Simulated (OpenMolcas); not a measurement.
# Co⁴⁺ among point charges: CASSCF and CASPT2 levels and susceptibility, part 2 of 2

How does a field of 6 point charges split the states of Co⁴⁺, and what χT follows?

OpenMolcas 26.06; ANO-RCC-VTZP, DKH2, active space 5 electrons in 5 orbitals (3d), orbitals: per spin and parity. Surroundings: 6 point charges of -2.2 e arranged as an octahedron (Oh), 2.12 Å from the ion. The steps go on from the part before.

## (6) State interaction with spin-orbit coupling

Input file a.inp:

```
&RASSI
NrOfJobIphs=3 1 24 75
1
1 2 3 4 5 6 7 8 9 10 11 12 13 14 15 16 17 18 19 20 21 22 23 24
1 2 3 4 5 6 7 8 9 10 11 12 13 14 15 16 17 18 19 20 21 22 23 24 25 26 27
28 29 30 31 32 33 34 35 36 37 38 39 40 41 42 43 44 45 46 47 48 49 50 51
52 53 54 55 56 57 58 59 60 61 62 63 64 65 66 67 68 69 70 71 72 73 74 75
IphNames
JOB001
JOB002
JOB003
EJob
SpinOrbit
DIPRint=1.0
SOCoupling=1000.0
Subsets=2
Property=9
'ANGMOM' 1 'ANGMOM' 2 'ANGMOM' 3 'MLTPL  1' 1 'MLTPL  1' 2 'MLTPL  1' 3
'AMFI' 1 'AMFI' 2 'AMFI' 3
SOProperty=3
'ANGMOM' 1 'ANGMOM' 2 'ANGMOM' 3
```

Log:

```text
SPIN-FREE ENERGIES:
  (Shifted by EMIN (a.u.) =      -1401.2212773491)

 SF State       Relative EMIN(au)   Rel lowest level(eV)    D:o, cm**(-1)      L_eff

     1             0.0000000000        0.0000000000              0.0000         0.0
     2             0.1920350354        5.2255395220          42146.8186         3.9
     3             0.1920350354        5.2255395220          42146.8186         3.9
     4             0.1920350354        5.2255395220          42146.8186         3.9
     5             0.1930570657        5.2533503819          42371.1283         4.0
     6             0.1930570657        5.2533503819          42371.1283         4.0
     7             0.1930570657        5.2533503819          42371.1283         4.0
     8             0.1936185313        5.2686286404          42494.3558         4.0
     9             0.1936185313        5.2686286404          42494.3558         4.0
    10             0.1939667309        5.2781036345          42570.7768         4.0
    11             0.2253062922        6.1308965416          49449.0154         1.3
    12             0.2253062922        6.1308965416          49449.0154         1.3
    13             0.2253062922        6.1308965416          49449.0154         1.3
    14             0.2396833993        6.5221175549          52604.4257         2.0
    15             0.2396833993        6.5221175549          52604.4257         2.0
    16             0.2396833993        6.5221175549          52604.4257         2.0
    17             0.2408197313        6.5530387234          52853.8217         2.0
    18             0.2408197313        6.5530387234          52853.8217         2.0
    26             0.2739652347        7.4549738188          60128.4189         6.0
    27             0.2739652347        7.4549738188          60128.4189         6.0
    28             0.2739652347        7.4549738188          60128.4189         6.0
    29             0.2744075808        7.4670106707          60225.5026         5.9
    30             0.2749536752        7.4818706549          60345.3565         6.0
    31             0.2749536752        7.4818706549          60345.3565         6.0
    32             0.2749536752        7.4818706549          60345.3565         6.0
    33             0.2749609369        7.4820682557          60346.9503         6.0
    34             0.2749609369        7.4820682557          60346.9503         6.0
    35             0.2749609369        7.4820682557          60346.9503         6.0
    36             0.2752108398        7.4888684619          60401.7976         6.0
    37             0.2752108398        7.4888684619          60401.7976         6.0
    38             0.2759753818        7.5096727093          60569.5952         6.0
    39             0.3079351896        8.3793433833          67583.9622         2.5
    40             0.3079351896        8.3793433833          67583.9622         2.5
    41             0.3079351896        8.3793433833          67583.9622         2.5
    42             0.3121078835        8.4928881679          68499.7627         2.2
    43             0.3121078835        8.4928881679          68499.7627         2.2
    44             0.3187201910        8.6728182215          69950.9964         3.1
    45             0.3187201910        8.6728182215          69950.9964         3.1
    46             0.3187201910        8.6728182215          69950.9964         3.1
    47             0.3193822822        8.6908346404          70096.3086         3.1
Eigenvalues of complex Hamiltonian:
   -----------------------------------
  (Shifted by EMIN (a.u.) =      -1401.2212773491)

 SO State       Relative EMIN(au)   Rel lowest level(eV)    D:o, cm**(-1)     J-value

     1            -0.0002325859        0.0000000000              0.0000         2.0
     2            -0.0002325859        0.0000000000              0.0000         2.0
     3            -0.0002325838        0.0000000584              0.0005         1.9
     4            -0.0002325838        0.0000000584              0.0005         2.2
     5            -0.0002325838        0.0000000584              0.0005         2.2
     6            -0.0002325838        0.0000000584              0.0005         1.4
     7             0.1916060471        5.2201951398          42103.7133         3.4
     8             0.1916060471        5.2201951398          42103.7133         3.4
     9             0.1917079078        5.2229669120          42126.0691         3.6
    10             0.1917079078        5.2229669120          42126.0691         3.3
    11             0.1917079078        5.2229669120          42126.0691         3.3
    12             0.1917079078        5.2229669120          42126.0691         3.6
    13             0.1917710524        5.2246851631          42139.9277         3.3
    14             0.1917710524        5.2246851631          42139.9277         3.4
    15             0.1917710524        5.2246851631          42139.9277         3.4
    16             0.1917710524        5.2246851631          42139.9277         3.4
    17             0.1919889977        5.2306157563          42187.7612         3.2
    18             0.1919889977        5.2306157563          42187.7612         3.2
    19             0.1924434127        5.2429810182          42287.4938         2.3
    20             0.1924434127        5.2429810182          42287.4938         2.3
    21             0.1927314842        5.2508198445          42350.7182         3.0
    22             0.1927314842        5.2508198445          42350.7182         3.0
    23             0.1927314842        5.2508198445          42350.7182         3.2
    24             0.1927314842        5.2508198445          42350.7182         3.2
    25             0.1929518866        5.2568172999          42399.0909         4.3
    26             0.1929518866        5.2568172999          42399.0909         4.3
    27             0.1929878083        5.2577947772          42406.9748         3.4
    28             0.1929878083        5.2577947772          42406.9748         4.7
    29             0.1929878083        5.2577947772          42406.9748         4.7
    30             0.1929878083        5.2577947772          42406.9748         3.4
    31             0.1933469870        5.2675685282          42485.8054         3.7
    32             0.1933469870        5.2675685282          42485.8054         3.7
    33             0.1933712899        5.2682298445          42491.1393         3.7
    34             0.1933712899        5.2682298445          42491.1393         3.5
    35             0.1933712899        5.2682298445          42491.1393         3.6
    36             0.1933712899        5.2682298445          42491.1393         3.6
    37             0.1934318898        5.2698788526          42504.4394         3.3
    38             0.1934318898        5.2698788526          42504.4394         3.3
    39             0.1937341834        5.2781046796          42570.7852         3.6
    40             0.1937341834        5.2781046796          42570.7852         3.3
    41             0.1937341834        5.2781046796          42570.7852         3.3
Weights of the five most important spin-orbit-free states for each spin-orbit state.

 SO State  Total energy (au)           Spin-free states, spin, and weights
 -------------------------------------------------------------------------------------------------------
    1        -0.000233       1 2.5  0.9990   12 1.5  0.0003   11 1.5  0.0003   13 1.5  0.0003    2 1.5  0.0000
    2        -0.000233       1 2.5  0.9990   12 1.5  0.0003   11 1.5  0.0003   13 1.5  0.0003    3 1.5  0.0000
    3        -0.000233       1 2.5  0.9990   11 1.5  0.0004   12 1.5  0.0003   13 1.5  0.0003    4 1.5  0.0000
    4        -0.000233       1 2.5  0.9990   12 1.5  0.0004   13 1.5  0.0004   11 1.5  0.0001    3 1.5  0.0000
    5        -0.000233       1 2.5  0.9990   12 1.5  0.0005   11 1.5  0.0003   13 1.5  0.0002    2 1.5  0.0000
    6        -0.000233       1 2.5  0.9990   11 1.5  0.0005   13 1.5  0.0004   12 1.5  0.0001    3 1.5  0.0000
    7         0.191606       3 1.5  0.3278    4 1.5  0.3278    2 1.5  0.3278    8 1.5  0.0033    9 1.5  0.0033
    8         0.191606       3 1.5  0.3278    4 1.5  0.3278    2 1.5  0.3278    8 1.5  0.0033    9 1.5  0.0033
    9         0.191708       2 1.5  0.3331    4 1.5  0.3319    3 1.5  0.3262    9 1.5  0.0016    8 1.5  0.0016
   10         0.191708       3 1.5  0.3320    4 1.5  0.3303    2 1.5  0.3289    8 1.5  0.0016    9 1.5  0.0016
   11         0.191708       3 1.5  0.3326    4 1.5  0.3302    2 1.5  0.3283    9 1.5  0.0016    8 1.5  0.0016
   12         0.191708       2 1.5  0.3312    3 1.5  0.3308    4 1.5  0.3292    8 1.5  0.0016    9 1.5  0.0016
```

These steps: 20 s of run time, 1 thread of Arm Neoverse V2, shared host.

States without spin-orbit coupling:

```tsv
state	degeneracy	E (cm-1)	free-ion L (%)
6A1	1	0	S (100)
4T1	3	42147	G (95)
4T2	3	42371	G (100)
4E	2	42494	G (100)
4A1	1	42571	G (100)
4T1	3	49449	P (95)
4T2	3	52604	D (99)
4E	2	52854	D (100)
2T2	3	60128	I (97)
2A2	1	60226	I (97)
2T1	3	60345	I (98)
2T2	3	60347	I (99)
2E	2	60402	I (100)
2A1	1	60570	I (100)
2T2	3	67584	D (69)
2E	2	68500	D (97)
2T1	3	69951	F (98)
2A2	1	70096	F (97)
2T2	3	70743	F (68)
4T1	3	70940	F (100)
4T2	3	71300	F (99)
4A2	1	71437	F (100)
2T1	3	74149	H (96)
2E	2	74319	H (89)
```

With spin-orbit coupling:

```csv
E (cm-1),Degeneracy,Label,2S+1,g
0.0,6,,6,
42104,2,Γ7,4,2.19 2.19 2.19
42126,4,Γ8,4,
42140,4,Γ8,4,
42188,2,Γ6,4,2.71 2.71 2.71
42287,2,Γ7,4,1.77 1.77 1.77
42351,4,Γ8,4,
42399,2,Γ6,4,4.28 4.28 4.28
42407,4,Γ8,4,
42486,2,Γ7,4,2.26 2.26 2.26
42491,4,Γ8,4,
42504,2,Γ6,4,1.11 1.11 1.11
42571,4,Γ8,4,
49086,4,Γ8,4,
49111,2,Γ7,4,2.61 2.61 2.61
49228,4,Γ8,4,
49396,2,Γ6,4,2.62 2.62 2.62
52551,2,Γ6,4,2.46 2.46 2.46
52641,4,Γ8,4,
52710,2,Γ7,4,4.37 4.37 4.37
52844,4,Γ8,4,
52933,2,Γ6,4,0.82 0.82 0.82
53084,4,Γ8,4,
53128,2,Γ7,4,2.41 2.41 2.41
```

The table of states holds 24 of 43 computed; the rest, higher up, is left out. Principal g values are given for doublets only; a zero marks a field direction without first-order Zeeman splitting.

Powder χT (cm³ K/mol): 4.39 at 2 K, 4.39 at 5 K, 4.39 at 10 K, 4.39 at 20 K, 4.39 at 50 K, 4.39 at 100 K, 4.39 at 150 K, 4.39 at 200 K, 4.39 at 250 K, 4.39 at 300 K.

## (7) CASPT2: IPEA 0.25, imaginary shift 0.1 (closed shells correlated: 3s 3p)

Input file a.inp:

```
>>> COPY JOB001 $Project.JobIph
&CASPT2
Multistate=1 1
Frozen=2 3
IPEA=0.25
Imaginary=0.1
MaxIter=60
WThr=0.0 0.3 0.05
PrWF=0.5
NoMix
>>> COPY JOB002 $Project.JobIph
&CASPT2
Multistate=24 1 2 3 4 5 6 7 8 9 10 11 12 13 14 15 16 17 18 19 20 21 22
23 24
NoMult
Frozen=2 3
IPEA=0.25
Imaginary=0.1
MaxIter=60
WThr=0.0 0.3 0.05
PrWF=0.5
NoMix
>>> COPY JOB003 $Project.JobIph
&CASPT2
Multistate=75 1 2 3 4 5 6 7 8 9 10 11 12 13 14 15 16 17 18 19 20 21 22
23 24 25 26 27 28 29 30 31 32 33 34 35 36 37 38 39 40 41 42 43 44 45 46
47 48 49 50 51 52 53 54 55 56 57 58 59 60 61 62 63 64 65 66 67 68 69 70
71 72 73 74 75
NoMult
Frozen=2 3
IPEA=0.25
Imaginary=0.1
MaxIter=60
WThr=0.0 0.3 0.05
PrWF=0.5
NoMix
```

Run with:

```sh
$ OMP_NUM_THREADS=1 MOLCAS_MEM=1689 MOLCAS_PROJECT=a pymolcas a.inp > a.log
```

Log:

```text
Orbital specifications:
      -----------------------

      Symmetry species                           1   2
                                                ag  au
      Frozen orbitals                            2   3
      Inactive orbitals                          1   3
      Active orbitals                            5   0
      Secondary orbitals                        22  23
      Deleted orbitals                           0   0
      Number of basis functions                 30  29
Type of calculation                        SS-CASPT2
      Fock operator                              state-specific
      IPEA shift                                 0.25
      Real shift                                 0.00
      Imaginary shift                            0.10
      The input orbitals will be transformed to quasi-canonical
Reference energy:       -1401.2212773491
      E2 (Non-variational):      -0.3340450593
      Shift correction:          -0.0000464085
      E2 (Variational):          -0.3340914678
      Total energy:           -1401.5553688169
      Residual norm:              0.0000001961
      Reference weight:           0.96614
      Contributions to the CASPT2 correlation energy
      Active & Virtual Only:         -0.0592560620
      One Inactive Excited:          -0.1767921129
      Two Inactive Excited:          -0.0979968844
::    CASPT2 Root  1     Total energy:  -1401.55536882
Orbital specifications:
      -----------------------

      Symmetry species                           1   2
                                                ag  au
      Frozen orbitals                            2   3
      Inactive orbitals                          1   3
      Active orbitals                            5   0
      Secondary orbitals                        22  23
      Deleted orbitals                           0   0
      Number of basis functions                 30  29
Type of calculation                        SS-CASPT2
      Fock operator                              state-specific
      IPEA shift                                 0.25
      Real shift                                 0.00
      Imaginary shift                            0.10
      The input orbitals will be transformed to quasi-canonical
Reference energy:       -1401.0292423137
      E2 (Non-variational):      -0.3498839518
      Shift correction:          -0.0000529653
      E2 (Variational):          -0.3499369170
      Total energy:           -1401.3791792307
      Residual norm:              0.0000007973
      Reference weight:           0.96360
      Contributions to the CASPT2 correlation energy
      Active & Virtual Only:         -0.0671609528
      One Inactive Excited:          -0.1849282478
      Two Inactive Excited:          -0.0977947512
Reference energy:       -1401.0292423137
      E2 (Non-variational):      -0.3496351744
      Shift correction:          -0.0000532119
      E2 (Variational):          -0.3496883863
      Total energy:           -1401.3789307000
      Residual norm:              0.0000009044
      Reference weight:           0.96364
      Contributions to the CASPT2 correlation energy
      Active & Virtual Only:         -0.0670288444
      One Inactive Excited:          -0.1848604194
      Two Inactive Excited:          -0.0977459106
::    CASPT2 Root  1     Total energy:  -1401.37917923
::    CASPT2 Root  2     Total energy:  -1401.37893070
::    CASPT2 Root  3     Total energy:  -1401.37908731
::    CASPT2 Root  4     Total energy:  -1401.37818228
::    CASPT2 Root  5     Total energy:  -1401.37815403
::    CASPT2 Root  6     Total energy:  -1401.37819236
::    CASPT2 Root  7     Total energy:  -1401.37753366
::    CASPT2 Root  8     Total energy:  -1401.37747343
::    CASPT2 Root  9     Total energy:  -1401.37662041
::    CASPT2 Root 10     Total energy:  -1401.35357691
::    CASPT2 Root 11     Total energy:  -1401.35339719
::    CASPT2 Root 12     Total energy:  -1401.35357251
::    CASPT2 Root 13     Total energy:  -1401.34322068
::    CASPT2 Root 14     Total energy:  -1401.34317012
::    CASPT2 Root 15     Total energy:  -1401.34309511
::    CASPT2 Root 16     Total energy:  -1401.34189163
::    CASPT2 Root 17     Total energy:  -1401.34195617
::    CASPT2 Root 18     Total energy:  -1401.26464239
::    CASPT2 Root 19     Total energy:  -1401.26464135
::    CASPT2 Root 20     Total energy:  -1401.26464595
::    CASPT2 Root 21     Total energy:  -1401.26233872
::    CASPT2 Root 22     Total energy:  -1401.26231895
::    CASPT2 Root 23     Total energy:  -1401.26235562
::    CASPT2 Root 24     Total energy:  -1401.26246355
Orbital specifications:
      -----------------------

      Symmetry species                           1   2
                                                ag  au
      Frozen orbitals                            2   3
      Inactive orbitals                          1   3
      Active orbitals                            5   0
      Secondary orbitals                        22  23
      Deleted orbitals                           0   0
      Number of basis functions                 30  29
Type of calculation                        SS-CASPT2
      Fock operator                              state-specific
      IPEA shift                                 0.25
      Real shift                                 0.00
      Imaginary shift                            0.10
      The input orbitals will be transformed to quasi-canonical
Reference energy:       -1400.9473121144
      E2 (Non-variational):      -0.3499902941
      Shift correction:          -0.0000516486
      E2 (Variational):          -0.3500419427
      Total energy:           -1401.2973540572
      Residual norm:              0.0000002100
      Reference weight:           0.96399
      Contributions to the CASPT2 correlation energy
      Active & Virtual Only:         -0.0654440701
      One Inactive Excited:          -0.1947131067
      Two Inactive Excited:          -0.0898331174
Reference energy:       -1400.9473121144
      E2 (Non-variational):      -0.3499352869
      Shift correction:          -0.0000516153
      E2 (Variational):          -0.3499869022
      Total energy:           -1401.2972990167
      Residual norm:              0.0000002112
      Reference weight:           0.96401
      Contributions to the CASPT2 correlation energy
      Active & Virtual Only:         -0.0654296549
      One Inactive Excited:          -0.1946674697
      Two Inactive Excited:          -0.0898381622
::    CASPT2 Root  1     Total energy:  -1401.29735406
::    CASPT2 Root  2     Total energy:  -1401.29729902
::    CASPT2 Root  3     Total energy:  -1401.29729582
::    CASPT2 Root  4     Total energy:  -1401.29697996
::    CASPT2 Root  5     Total energy:  -1401.29661924
::    CASPT2 Root  6     Total energy:  -1401.29662819
::    CASPT2 Root  7     Total energy:  -1401.29653177
::    CASPT2 Root  8     Total energy:  -1401.29775917
::    CASPT2 Root  9     Total energy:  -1401.29773545
::    CASPT2 Root 10     Total energy:  -1401.29795131
::    CASPT2 Root 11     Total energy:  -1401.29598051
::    CASPT2 Root 12     Total energy:  -1401.29609024
::    CASPT2 Root 13     Total energy:  -1401.29503565
::    CASPT2 Root 14     Total energy:  -1401.27887782
::    CASPT2 Root 15     Total energy:  -1401.27877380
::    CASPT2 Root 16     Total energy:  -1401.27877266
::    CASPT2 Root 17     Total energy:  -1401.27715549
::    CASPT2 Root 18     Total energy:  -1401.27707076
::    CASPT2 Root 19     Total energy:  -1401.26890614
::    CASPT2 Root 20     Total energy:  -1401.26907381
::    CASPT2 Root 21     Total energy:  -1401.26912464
::    CASPT2 Root 22     Total energy:  -1401.26710058
::    CASPT2 Root 23     Total energy:  -1401.26357347
::    CASPT2 Root 24     Total energy:  -1401.26372211
::    CASPT2 Root 25     Total energy:  -1401.26372497
::    CASPT2 Root 26     Total energy:  -1401.24368098
::    CASPT2 Root 27     Total energy:  -1401.24368398
::    CASPT2 Root 28     Total energy:  -1401.24375012
::    CASPT2 Root 29     Total energy:  -1401.24261519
::    CASPT2 Root 30     Total energy:  -1401.24264446
```

This run: 9.9 s of run time, 1 thread of Arm Neoverse V2, shared host.

SS-CASPT2: lowest energy less the reference's lowest, -0.3341 hartree; reference weights 0.955 to 0.966.

States without spin-orbit coupling:

```tsv
state	degeneracy	E (cm-1)	free-ion L (%)
6A1	1	0	S (100)
4T1	3	38694	G (95)
4T2	3	38889	G (100)
4E	2	39037	G (100)
4A1	1	39231	G (100)
4T1	3	44302	P (95)
4T2	3	46574	D (99)
4E	2	46846	D (100)
2T2	3	56526	I (99)
2T2	3	56636	I (97)
2A2	1	56710	I (97)
2T1	3	56795	I (98)
2E	2	56917	I (100)
2A1	1	57137	I (100)
2T2	3	60698	D (69)
2E	2	61070	D (97)
2T1	3	62843	F (98)
2A2	1	63268	F (97)
4T1	3	63807	F (100)
2T2	3	64020	F (68)
4A2	1	64285	F (100)
4T2	3	64313	F (99)
2T1	3	68402	H (96)
2E	2	68638	H (89)
```

With spin-orbit coupling:

```csv
E (cm-1),Degeneracy,Label,2S+1,g
0,6,,6,
38640,2,Γ7,4,2.23 2.23 2.23
38670,4,Γ8,4,
38680,4,Γ8,4,
38730,2,Γ6,4,2.65 2.65 2.65
38800,2,Γ7,4,1.85 1.85 1.85
38870,4,Γ8,4,
38920,2,Γ6,4,4.15 4.15 4.15
38930,4,Γ8,4,
39030,2,Γ7,4,2.31 2.31 2.31
39040,4,Γ8,4,
39050,2,Γ6,4,1.18 1.18 1.18
39230,4,Γ8,4,
43840,4,Γ8,4,
43880,2,Γ7,4,2.59 2.59 2.59
44010,4,Γ8,4,
44220,2,Γ6,4,2.57 2.57 2.57
46530,2,Γ6,4,2.49 2.49 2.49
46630,4,Γ8,4,
46680,2,Γ7,4,4.36 4.36 4.36
46900,4,Γ8,4,
46950,2,Γ6,4,0.73 0.73 0.73
47140,4,Γ8,4,
47200,2,Γ7,4,2.42 2.42 2.42
```

Powder χT (cm³ K/mol): 4.38 at 2 K, 4.38 at 5 K, 4.38 at 10 K, 4.38 at 20 K, 4.38 at 50 K, 4.38 at 100 K, 4.38 at 150 K, 4.38 at 200 K, 4.38 at 250 K, 4.38 at 300 K.

## (8) The methods side by side

A. CASSCF
B. SS-CASPT2, IPEA 0.25, imaginary shift 0.1 (closed shells correlated: 3s 3p)

```tsv
method	ground state	first gap with spin-orbit (cm-1)	χT at 300 K
A	6A1	42103.7	4.39
B	6A1	38644.6	4.38
```

## (9) Outcome

What follows sums up all 2 parts.

| quantity | value |
| --- | --- |
| method | SS-CASPT2, IPEA 0.25, imaginary shift 0.1 (closed shells correlated: 3s 3p) |
| spin-free ground state | 6A1, 1-fold in its orbital part |
| lowest level | 6-fold |
| next level | 38644.6 cm⁻¹ |
| χT at 300 K | 4.38 cm³ K/mol |
| effective moment at 300 K | 5.92 μB |

Cost by method:

```tsv
method	time of its own steps	time with the reference
A. CASSCF	20 s	20 s
B. SS-CASPT2, IPEA 0.25, imaginary shift 0.1, +3s 3p	9.9 s	30 s
```

Times are of one thread on a shared host.

What this shows: The spin-free ground state (6A1) comes to 100 % from free-ion S terms and keeps the highest spin of the shell. χT at 300 K is 4.38, against 4.39 cm³ K/mol for the spin alone, as a half-filled shell (L = 0) has no orbital moment. An active space of the d shell alone favours high spin; real ions in strong fields can be low spin. CASPT2 does not keep the components of a term degenerate, and the means are used. The field of point charges can differ much from that of real complexes. With metal d orbitals alone active, the gaps between spin states are rough; where two lie within a few thousand cm-1, their order is open. Point charges carry no covalency, so the field is a model and not that of real ligands.
